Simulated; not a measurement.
# InPt (R-3m): reference runs

How does InPt come out in PBEsol? The cell is run as given and disturbed.

All numbers are computed with an electronic-structure code; they aren't measurements. Logs are shortened: lines on timing, memory, paths and dates and some standing lists are left out, and cuts for length are marked.

**1. Starting point**

Symmetry: R-3m, No. 166, trigonal system. The conventional cell has a = 3.165 Å, b = 3.165 Å, c = 12.986 Å, α = 90.00°, β = 90.00°, γ = 120.00°. Pt (site symmetry -3m) has 6 In at 2.83 Å and 6 Pt at 3.16 Å as nearest neighbours. In (site symmetry -3m) is surrounded by 6 Pt at 2.83 Å and 6 In at 3.16 Å.

The cell comes from a database or a generator and needn't be the stable form of this composition.

**2. Single point, PBEsol**

input.yaml reads:

```yaml
crystal:
  lattice:
    - [1.5824430615, 0.9136239275, 4.3286344515]
    - [-1.5824430615, 0.9136239275, 4.3286344515]
    - [0.0, -1.8272478551, 4.3286344515]
  atoms:
    - { symbol: Pt, position: [0.0, 0.0, 0.0] }
    - { symbol: In, position: [0.5, 0.5, 0.5] }
kpoints:
  mp_grid: { grid: [10, 10, 10] }
scf:
  occupations: { method: fermi_dirac, width: 0.05 }
hamiltonian:
  xc: pbesol
  pseudopotentials: { kind: all_electron, lapw: { basis_error: 0.001 } }
output:
  forces: true
  stress: true
  eigenvalues: true
  populations: true
```

Potentials or basis: all-electron LAPW, scalar-relativistic.

Launch:

```sh
> dft run input.yaml --threads 1 --pin off --max-ram 3072MiB --backend cpu --events-out ev --progress --plain --runs-dir out
```

The program printed:

```text
Warning: RAYON_NUM_THREADS=1 ignored (pool sized by the plan → 1); use --threads N
Pt: projections on atomic orbitals take those of the free atom 1s2 2s2 2p6 3s2 3p6 3d10 4s2 4p6 4d10 4f14 5s2 5p6 5d9 6s1, of charge +0.00 (hamiltonian.pseudopotentials.projection_atoms)
In: projections on atomic orbitals take those of the free atom 1s2 2s2 2p6 3s2 3p6 3d10 4s2 4p6 4d10 5s2 5p1, of charge +0.00 (hamiltonian.pseudopotentials.projection_atoms)
LAPW: plane waves up to 8.171 Å⁻¹, error target 1.0e-3 eV per atom; small_component_spin mean_spin; In in spheres of 1.410 Å, 21 of its electrons in bands, Dirac shells []; Pt in spheres of 1.423 Å, 42 of its electrons in bands, Dirac shells [] (how accurate: hamiltonian.pseudopotentials.lapw.basis_error, Limitations)
Engine: dft, aarch64-unknown-linux-gnu
Pseudopotentials: kind: all_electron
Pseudopotential: Pt, LAPW, valence charge 42, lapw/all_electron/scalar/gaussian/Pt, Koelling and Harmon's equation, gaussian nucleus
Pseudopotential: In, LAPW, valence charge 21, lapw/all_electron/scalar/gaussian/In, Koelling and Harmon's equation, gaussian nucleus
Functional definition: PBEsol
  exchange = pbesol_x
  correlation = pbesol_c
Crystal: 2 atoms, lattice volume = 37.549 Å³
Basis set: ecut = 254.3897629573198 eV, 341 PW (Γ), FFT grids on a1−a3, a2−a3, a3, exchange–correlation at level 2
Bands: 38, of which v1, the nominal top of the filled ones, is band 32 counted from 1 (31 counted from 0)
Symmetry: 12 space group operations
Space group: R-3m (ITA 166), of the structure as read, at distance tolerance 3.3e-5 Å
k-points: 116 of 1000
Non-local potential: Pt, projectors of the file, none
Non-local potential: In, projectors of the file, none
Initial density: superposition of atomic densities (chi_scale 0.1, normalization cell, long waves kept (reshape's long-wave potential 0.00 eV rms))
Initial wavefunctions: plane waves of lowest kinetic energy (no species holds an atomic orbital)
Functional: x = pbesol(κ = 0.804, μ = 0.12345679012345678), c = pbesol(β = 0.046)
iter 1 solved again at ethr=2.33e-4 eV; its pass at ethr=1.00e-1 eV (dr2=1.47e-1 eV) is discarded
SCF iter   1: F=—  HF=-660792.541475 eV  |F-HF|=—  |Δ(HF+E_count)|=         —  Δρ=2.41e-2  dr2=1.47e-1  ethr=2.33e-4  ⟨swp⟩=2.8  Hψ=28475  notcnv=0
preconditioner: auto → Kerker (q_TF=auto, 2.974 Å⁻¹)  [metal: Δε(μ)=0.077 eV  Ē_g=15.537 eV  σ=0.050 eV  W_gap=0.36  n_scr=16 (ndim 8)  ℏωp=29.1 eV  f_vac=0.000  D(μ)=0.71/eV (n_scr^D=2)]
SCF iter   2: F=—  HF=-660792.343011 eV  |F-HF|=—  |Δ(HF+E_count)|=   1.98e-1  Δρ=1.59e-2  dr2=2.73e-1  ethr=2.33e-4  ⟨swp⟩=2.1  Hψ=13470  notcnv=0
SCF iter   3: F=—  HF=-660792.225236 eV  |F-HF|=—  |Δ(HF+E_count)|=   1.18e-1  Δρ=1.01e-2  dr2=5.97e-2  ethr=2.33e-4  ⟨swp⟩=2.0  Hψ=12976  notcnv=0
SCF iter   4: F=—  HF=-660792.210804 eV  |F-HF|=—  |Δ(HF+E_count)|=         —  Δρ=5.29e-3  dr2=2.59e-2  ethr=9.47e-5  ⟨swp⟩=2.0  Hψ=12796  notcnv=0
the basis was enlarged: its passes take 310.1 KiB over the memory plan, 1 of 1 planned eigensolver slots
SCF iter   5: F=—  HF=-660792.205476 eV  |F-HF|=—  |Δ(HF+E_count)|=   5.33e-3  Δρ=2.19e-3  dr2=4.14e-3  ethr=4.12e-5  ⟨swp⟩=2.0  Hψ=12784  notcnv=0
iter 6 solved again at ethr=3.84e-7 eV; its pass at ethr=6.57e-6 eV (dr2=2.42e-4 eV) is discarded
SCF iter   6: F=—  HF=-660792.205251 eV  |F-HF|=—  |Δ(HF+E_count)|=   2.24e-4  Δρ=4.96e-4  dr2=2.42e-4  ethr=3.84e-7  ⟨swp⟩=2.0  Hψ=21760  notcnv=0
SCF iter   7: F=—  HF=-660792.204773 eV  |F-HF|=—  |Δ(HF+E_count)|=   4.78e-4  Δρ=4.07e-4  dr2=8.68e-5  ethr=3.84e-7  ⟨swp⟩=2.0  Hψ=12730  notcnv=0
SCF iter   8: F=—  HF=-660792.204766 eV  |F-HF|=—  |Δ(HF+E_count)|=   7.39e-6  Δρ=1.44e-4  dr2=1.40e-5  ethr=1.38e-7  ⟨swp⟩=2.0  Hψ=12730  notcnv=0
SCF iter   9: F=—  HF=-660792.204763 eV  |F-HF|=—  |Δ(HF+E_count)|=   3.00e-6  Δρ=3.59e-5  dr2=5.85e-7  ethr=2.22e-8  ⟨swp⟩=2.0  Hψ=12730  notcnv=0
SCF iter  10: F=-660792.204763 eV  HF=-660792.204763 eV  |F-HF|=2.76e-8  |Δ(HF+E_count)|=   8.95e-8  Δρ=1.18e-5  dr2=4.46e-8  ethr=9.29e-10  ⟨swp⟩=2.0  Hψ=12730  notcnv=0
SCF 1 converged in 10 iterations: F = -660792.204763 eV  dr2 = 4.46e-8
SCF converged after 10 iterations
Free energy (F): -660792.204763 eV
Harris-Foulkes:  -660792.204763 eV  (|F-HF|=2.76e-8)
Internal energy: -660792.197255 eV  (E = F + TS)
E sigma→0 (E₀):  -660792.201009 eV
Entropy (-TS):   -0.007508 eV (-3.754 meV/atom)
Fermi energy:    20.966759 eV
--- Per-component energies (eV) ---
  E_band       = -4014.458970
  E_kinetic    = 736569.498572
  E_xc         = -13833.968415
  E_electrostatic = -1383527.727412  (all electrons and nuclei)
  E_smearing   = -0.007508  (= −TS)
  E_closure    = 0.000000  (closes the sum)
  E_atoms      = -660781.777237  (free atoms, spherical and without spin; not in F)
  Σ components = -660792.204763   (vs F -660792.204763, Δ=0.00e0)
  Basis errors (estimates in eV, not in F): energy 3.0e-4 per atom: plane waves 2.6e-4 (1.4e-4 summed), levels above the bands 3.7e-91, relativity 3.8e-8, radial functions 3.8e-5, core shells 1.1e-7; eigenvalues (radial functions only) 3.0e-6; not estimated: angular momenta, meshes, grids; target (lapw.basis_error) 1.0e-3; muffin-tin radii In 1.410 Å, Pt 1.423 Å
--- Forces (eV/Å), atoms counted from 1 ---
  atom   1  Pt    -0.00000000     0.00000000    -0.00000000
  atom   2  In     0.00000000     0.00000000     0.00000000
  max |Σ_I F_I| component: 1.31e-30 eV/Å
--- Stress (GPa, compression-positive) ---
       -6.732291       0.000000      -0.000000
        0.000000      -6.732291       0.000000
       -0.000000       0.000000      -6.896637
  P = ⅓ Tr σ = -6.7871 GPa (-67.871 kbar)
--- Band table (eV; the first three rows and the last of 116) ---
  k-point 0: bands = ["-281.8391", "-281.7957", "-281.7957", "-281.7094", "-281.7094", "-94.2593", "-77.1810", "-52.8066", "-52.8066", "-52.7330", "-45.7824", "-45.7613", "-45.7613", "-45.7084", "-45.7084", "-45.6459", "-45.6447", "-31.5026", "-31.2908", "-31.2908", "6.2738", "6.3219", "6.3219", "6.6210", "6.6210", "10.5067", "16.3906", "18.1458", "18.1458", "18.9872", "18.9872", "19.6859", "23.9708", "31.3203", "31.3203", "32.2274", "33.6467", "36.1176"]
  k-point 1: bands = ["-281.8391", "-281.7957", "-281.7957", "-281.7094", "-281.7094", "-94.2593", "-77.1807", "-52.8078", "-52.8069", "-52.7328", "-45.7824", "-45.7613", "-45.7613", "-45.7084", "-45.7084", "-45.6460", "-45.6446", "-31.5018", "-31.2984", "-31.2928", "6.2894", "6.3279", "6.3642", "6.5951", "6.6181", "10.7445", "16.5303", "17.9796", "18.2923", "18.3212", "18.9073", "20.5412", "24.0844", "29.7548", "31.0295", "32.1049", "33.5628", "34.9446"]
  k-point 2: bands = ["-281.8391", "-281.7957", "-281.7957", "-281.7094", "-281.7094", "-94.2591", "-77.1800", "-52.8110", "-52.8078", "-52.7325", "-45.7824", "-45.7614", "-45.7613", "-45.7084", "-45.7083", "-45.6461", "-45.6446", "-31.4997", "-31.3181", "-31.2979", "6.2468", "6.4236", "6.4756", "6.5281", "6.6117", "11.4522", "16.7709", "17.5270", "17.8761", "18.6580", "18.7421", "21.5017", "24.6335", "26.9615", "30.3974", "31.7254", "32.1173", "34.4407"]
  k-point 115: bands = ["-281.8391", "-281.7957", "-281.7957", "-281.7094", "-281.7094", "-94.2593", "-77.1810", "-52.8066", "-52.8066", "-52.7329", "-45.7824", "-45.7613", "-45.7613", "-45.7084", "-45.7084", "-45.6459", "-45.6447", "-31.5039", "-31.2910", "-31.2910", "6.3126", "6.3389", "6.3389", "6.6547", "6.6547", "12.4484", "13.6146", "17.4104", "17.9750", "17.9750", "18.8176", "18.8176", "31.8829", "32.5427", "33.1564", "33.1564", "33.6388", "34.1991"]
--- Löwdin populations: 2 sites ---
  site symbol       q [e]
     0     Pt     77.6759
     1     In     49.2396
  spilling = 0.000665 (of n_electrons = 127.000000)
```

Run time: 40 s. Hardware: 1 thread of Arm Neoverse V2, shared host; peak memory 0.57 GiB.

Results:

```yaml
Free_energy: -660792.2048 eV
Pressure: -6.8 GPa
Band_gap_on_the_k_mesh: none (metal or under the smearing width)
Loewdin_charges: Pt +0.32; In -0.24 e
```

The run has no spin-orbit coupling, so splittings on Pt are missing.

**3. Equation of state, PBEsol**

Potentials or basis: all-electron LAPW, scalar-relativistic.

No new run: the results of the series are fitted here.

What came out:

| Quantity | Value |
| --- | --- |
| Equilibrium volume | 17.85 Å³/atom |
| Bulk modulus at fixed shape and positions | 155 GPa |
| Pressure derivative of the bulk modulus | 5.4 |

Energy against volume, from the lowest point:
| volume (Å³/atom) | energy (meV/atom) |
| --- | --- |
| 17.648 | 0.42 |
| 18.023 | 0.00 |
| 18.399 | 6.77 |
| 18.774 | 19.81 |
| 19.150 | 38.34 |
| 19.525 | 61.63 |
| 19.901 | 89.06 |

Caveat: the cell was scaled at fixed shape and fractional positions, which overstates the stiffness of a crystal with free parameters, most of all of layers and chains. Spin-orbit coupling is left out, which matters for the levels of Pt.

**4. Single point, PBEsol (atoms moved at random, drawn with an rms of 0.05 Å)**

Edit input.yaml of step 2 so:

```diff
@@ -6,4 +6,4 @@
   atoms:
-    - { symbol: Pt, position: [0.0, 0.0, 0.0] }
-    - { symbol: In, position: [0.5, 0.5, 0.5] }
+    - { symbol: Pt, position: [-0.030139, 0.021381, 0.007629] }
+    - { symbol: In, position: [0.477255, 0.519982, 0.506354] }
 kpoints:
```

Potentials or basis: all-electron LAPW, scalar-relativistic.

Launch:

```sh
> dft run input.yaml --threads 1 --pin off --max-ram 3072MiB --backend cpu --events-out ev --progress --plain --runs-dir out
```

The program printed:

```text
Warning: RAYON_NUM_THREADS=1 ignored (pool sized by the plan → 1); use --threads N
Pt: projections on atomic orbitals take those of the free atom 1s2 2s2 2p6 3s2 3p6 3d10 4s2 4p6 4d10 4f14 5s2 5p6 5d9 6s1, of charge +0.00 (hamiltonian.pseudopotentials.projection_atoms)
In: projections on atomic orbitals take those of the free atom 1s2 2s2 2p6 3s2 3p6 3d10 4s2 4p6 4d10 5s2 5p1, of charge +0.00 (hamiltonian.pseudopotentials.projection_atoms)
LAPW: plane waves up to 8.243 Å⁻¹, error target 1.0e-3 eV per atom; small_component_spin mean_spin; In in spheres of 1.400 Å, 21 of its electrons in bands, Dirac shells []; Pt in spheres of 1.412 Å, 42 of its electrons in bands, Dirac shells [] (how accurate: hamiltonian.pseudopotentials.lapw.basis_error, Limitations)
[... 7 set-up lines as earlier in the session ...]
Crystal: 2 atoms, lattice volume = 37.549 Å³
Basis set: ecut = 258.87518453631435 eV, 347 PW (Γ), FFT grids on a1−a3, a2−a3, a3, exchange–correlation at level 2
Bands: 38, of which v1, the nominal top of the filled ones, is band 32 counted from 1 (31 counted from 0)
Symmetry: 1 space group operations
Space group: P1 (ITA 1), of the structure as read, at distance tolerance 3.3e-5 Å
k-points: 504 of 1000 (time reversal used)
[... 5 set-up lines as earlier in the session ...]
iter 1 solved again at ethr=2.53e-4 eV; its pass at ethr=1.00e-1 eV (dr2=1.59e-1 eV) is discarded
SCF iter   1: F=—  HF=-660792.539736 eV  |F-HF|=—  |Δ(HF+E_count)|=         —  Δρ=2.48e-2  dr2=1.60e-1  ethr=2.53e-4  ⟨swp⟩=2.8  Hψ=123586  notcnv=0
preconditioner: auto → Kerker (q_TF=auto, 2.974 Å⁻¹)  [metal: Δε(μ)=0.076 eV  Ē_g=15.538 eV  σ=0.050 eV  W_gap=0.36  n_scr=16 (ndim 8)  ℏωp=29.1 eV  f_vac=0.000  D(μ)=0.71/eV (n_scr^D=2)]
SCF iter   2: F=—  HF=-660792.337716 eV  |F-HF|=—  |Δ(HF+E_count)|=   2.02e-1  Δρ=1.59e-2  dr2=2.71e-1  ethr=2.53e-4  ⟨swp⟩=2.1  Hψ=58493  notcnv=0
SCF iter   3: F=—  HF=-660792.223522 eV  |F-HF|=—  |Δ(HF+E_count)|=   1.14e-1  Δρ=1.03e-2  dr2=6.10e-2  ethr=2.53e-4  ⟨swp⟩=2.0  Hψ=56521  notcnv=0
SCF iter   4: F=—  HF=-660792.209018 eV  |F-HF|=—  |Δ(HF+E_count)|=         —  Δρ=5.35e-3  dr2=2.61e-2  ethr=9.69e-5  ⟨swp⟩=2.0  Hψ=55476  notcnv=0
the basis was enlarged: its passes take 292.3 KiB over the memory plan, 1 of 1 planned eigensolver slots
SCF iter   5: F=—  HF=-660792.203668 eV  |F-HF|=—  |Δ(HF+E_count)|=   5.35e-3  Δρ=2.18e-3  dr2=4.02e-3  ethr=4.14e-5  ⟨swp⟩=2.0  Hψ=55629  notcnv=0
iter 6 solved again at ethr=3.70e-7 eV; its pass at ethr=6.38e-6 eV (dr2=2.33e-4 eV) is discarded
SCF iter   6: F=—  HF=-660792.203473 eV  |F-HF|=—  |Δ(HF+E_count)|=   1.95e-4  Δρ=4.94e-4  dr2=2.33e-4  ethr=3.70e-7  ⟨swp⟩=2.0  Hψ=94506  notcnv=0
SCF iter   7: F=—  HF=-660792.202994 eV  |F-HF|=—  |Δ(HF+E_count)|=   4.79e-4  Δρ=4.05e-4  dr2=8.48e-5  ethr=3.70e-7  ⟨swp⟩=2.0  Hψ=55299  notcnv=0
SCF iter   8: F=—  HF=-660792.202986 eV  |F-HF|=—  |Δ(HF+E_count)|=   7.26e-6  Δρ=1.42e-4  dr2=1.37e-5  ethr=1.35e-7  ⟨swp⟩=2.0  Hψ=55299  notcnv=0
SCF iter   9: F=—  HF=-660792.202983 eV  |F-HF|=—  |Δ(HF+E_count)|=   3.06e-6  Δρ=3.54e-5  dr2=5.77e-7  ethr=2.18e-8  ⟨swp⟩=2.0  Hψ=55299  notcnv=0
SCF iter  10: F=-660792.202983 eV  HF=-660792.202983 eV  |F-HF|=2.77e-8  |Δ(HF+E_count)|=   9.13e-8  Δρ=1.17e-5  dr2=4.40e-8  ethr=9.15e-10  ⟨swp⟩=2.0  Hψ=55299  notcnv=0
SCF 1 converged in 10 iterations: F = -660792.202983 eV  dr2 = 4.40e-8
SCF converged after 10 iterations
Free energy (F): -660792.202983 eV
Harris-Foulkes:  -660792.202983 eV  (|F-HF|=2.77e-8)
Internal energy: -660792.195460 eV  (E = F + TS)
E sigma→0 (E₀):  -660792.199222 eV
Entropy (-TS):   -0.007523 eV (-3.761 meV/atom)
Fermi energy:    20.966785 eV
--- Per-component energies (eV) ---
  E_band       = -4014.469903
  E_kinetic    = 736569.524684
  E_xc         = -13833.972650
  E_electrostatic = -1383527.747495  (all electrons and nuclei)
  E_smearing   = -0.007523  (= −TS)
  E_closure    = 0.000000  (closes the sum)
  E_atoms      = -660781.777237  (free atoms, spherical and without spin; not in F)
  Σ components = -660792.202983   (vs F -660792.202983, Δ=0.00e0)
  Basis errors (estimates in eV, not in F): energy 3.1e-4 per atom: plane waves 2.6e-4 (1.4e-4 summed), levels above the bands 2.5e-91, relativity 4.0e-8, radial functions 4.2e-5, core shells 1.4e-7; eigenvalues (radial functions only) 3.1e-6; not estimated: angular momenta, meshes, grids; target (lapw.basis_error) 1.0e-3; muffin-tin radii In 1.400 Å, Pt 1.412 Å
--- Forces (eV/Å), atoms counted from 1 ---
  atom   1  Pt     0.03054977     0.01713744     0.14488590
  atom   2  In    -0.03055039    -0.01713779    -0.14488690
  max |Σ_I F_I| component: 1.00e-6 eV/Å
--- Stress (GPa, compression-positive) ---
       -6.709308      -0.016106       0.020127
       -0.016106      -6.691284       0.011014
        0.020127       0.011014      -6.838792
  P = ⅓ Tr σ = -6.7465 GPa (-67.465 kbar)
--- Band table (eV; the first three rows and the last of 504) ---
  k-point 0: bands = ["-281.8392", "-281.7958", "-281.7958", "-281.7095", "-281.7095", "-94.2593", "-77.1812", "-52.8065", "-52.8065", "-52.7332", "-45.7825", "-45.7614", "-45.7613", "-45.7085", "-45.7085", "-45.6460", "-45.6448", "-31.5029", "-31.2912", "-31.2910", "6.2735", "6.3219", "6.3219", "6.6205", "6.6208", "10.5064", "16.3898", "18.1449", "18.1453", "18.9864", "18.9866", "19.6875", "23.9697", "31.3215", "31.3221", "32.2278", "33.6482", "36.1186"]
  k-point 1: bands = ["-281.8392", "-281.7958", "-281.7958", "-281.7095", "-281.7095", "-94.2593", "-77.1809", "-52.8077", "-52.8069", "-52.7331", "-45.7825", "-45.7614", "-45.7613", "-45.7085", "-45.7085", "-45.6461", "-45.6448", "-31.5021", "-31.2987", "-31.2930", "6.2892", "6.3277", "6.3642", "6.5947", "6.6178", "10.7442", "16.5295", "17.9790", "18.2910", "18.3216", "18.9067", "20.5420", "24.0836", "29.7556", "31.0307", "32.1059", "33.5639", "34.9452"]
  k-point 2: bands = ["-281.8392", "-281.7958", "-281.7958", "-281.7095", "-281.7095", "-94.2591", "-77.1802", "-52.8109", "-52.8077", "-52.7328", "-45.7824", "-45.7614", "-45.7614", "-45.7085", "-45.7084", "-45.6462", "-45.6447", "-31.5000", "-31.3184", "-31.2981", "6.2467", "6.4233", "6.4756", "6.5277", "6.6114", "11.4519", "16.7701", "17.5264", "17.8760", "18.6572", "18.7418", "21.5020", "24.6334", "26.9622", "30.3969", "31.7270", "32.1178", "34.4327"]
  k-point 503: bands = ["-281.8392", "-281.7958", "-281.7958", "-281.7095", "-281.7095", "-94.2593", "-77.1812", "-52.8065", "-52.8065", "-52.7331", "-45.7825", "-45.7614", "-45.7613", "-45.7085", "-45.7085", "-45.6460", "-45.6448", "-31.5041", "-31.2913", "-31.2912", "6.3122", "6.3388", "6.3388", "6.6542", "6.6544", "12.4462", "13.6168", "17.4105", "17.9745", "17.9746", "18.8171", "18.8175", "31.8708", "32.5511", "33.1459", "33.1541", "33.6495", "34.1997"]
--- Löwdin populations: 2 sites ---
  site symbol       q [e]
     0     Pt     77.6759
     1     In     49.2396
  spilling = 0.000665 (of n_electrons = 127.000000)
```

Wall time 5.5 min (1 thread of Arm Neoverse V2, shared host); peak memory 1.4 GiB.

Results:

```
Free energy            : -660792.2030 eV
Pressure               : -6.7 GPa
Largest force          : 0.149 eV/Å
Band gap on the k mesh : none (metal or under the smearing width)
Loewdin charges        : Pt +0.32; In -0.24 e
```

Forces on the atoms (eV/Å):
```
Pt   0.031  0.017  0.145
In  -0.031 -0.017 -0.145
```

Stress tensor (GPa, compression positive):
```
-6.71 -0.02  0.02
-0.02 -6.69  0.01
 0.02  0.01 -6.84
```

Levels at points of the mesh, in eV from the Fermi level:
```tsv
k point	band 29	band 30	band 31	band 32	band 33	band 34	band 35	band 36
(0.00, 0.00, 0.00)	-2.82	-1.98	-1.98	-1.28	3.00	10.35	10.36	11.26
(0.00, 0.00, -0.50)	-3.70	-2.82	-0.94	0.40	3.32	4.66	8.29	8.94
(0.00, -0.50, 0.00)	-3.70	-2.82	-0.94	0.40	3.32	4.66	8.29	8.94
(0.00, -0.50, -0.50)	-2.66	-2.24	-0.92	-0.51	0.85	3.47	5.16	9.86
(-0.50, 0.00, 0.00)	-3.70	-2.82	-0.94	0.40	3.32	4.66	8.30	8.93
(-0.50, 0.00, -0.50)	-2.65	-2.24	-0.92	-0.51	0.85	3.47	5.16	9.86
(-0.50, -0.50, 0.00)	-2.65	-2.24	-0.92	-0.51	0.85	3.47	5.16	9.86
(-0.50, -0.50, -0.50)	-2.99	-2.99	-2.15	-2.15	10.90	11.58	12.18	12.19
```

**5. The runs side by side**

| task | cell | cutoff (eV) | basis error allowed | gap on the mesh (eV) | pressure (GPa) |
| --- | --- | --- | --- | --- | --- |
| single point | as given | 254 | 0.001 eV/atom | none | -6.8 |
| equation of state | as given | - | 0.0005 eV/atom | - | - |
| single point | atoms moved at random, drawn with an rms of 0.05 Å | 259 | 0.001 eV/atom | none | -6.7 |

Alike in all rows: level PBEsol; potentials or basis all-electron LAPW, scalar-relativistic; no spin polarisation; k mesh 10 × 10 × 10; smearing fermi-dirac 0.05 eV.

Caveats: the cell was scaled at fixed shape and fractional positions, which overstates the stiffness of a crystal with free parameters, most of all of layers and chains (some runs).

Compare energies only between runs with the same functional and basis.
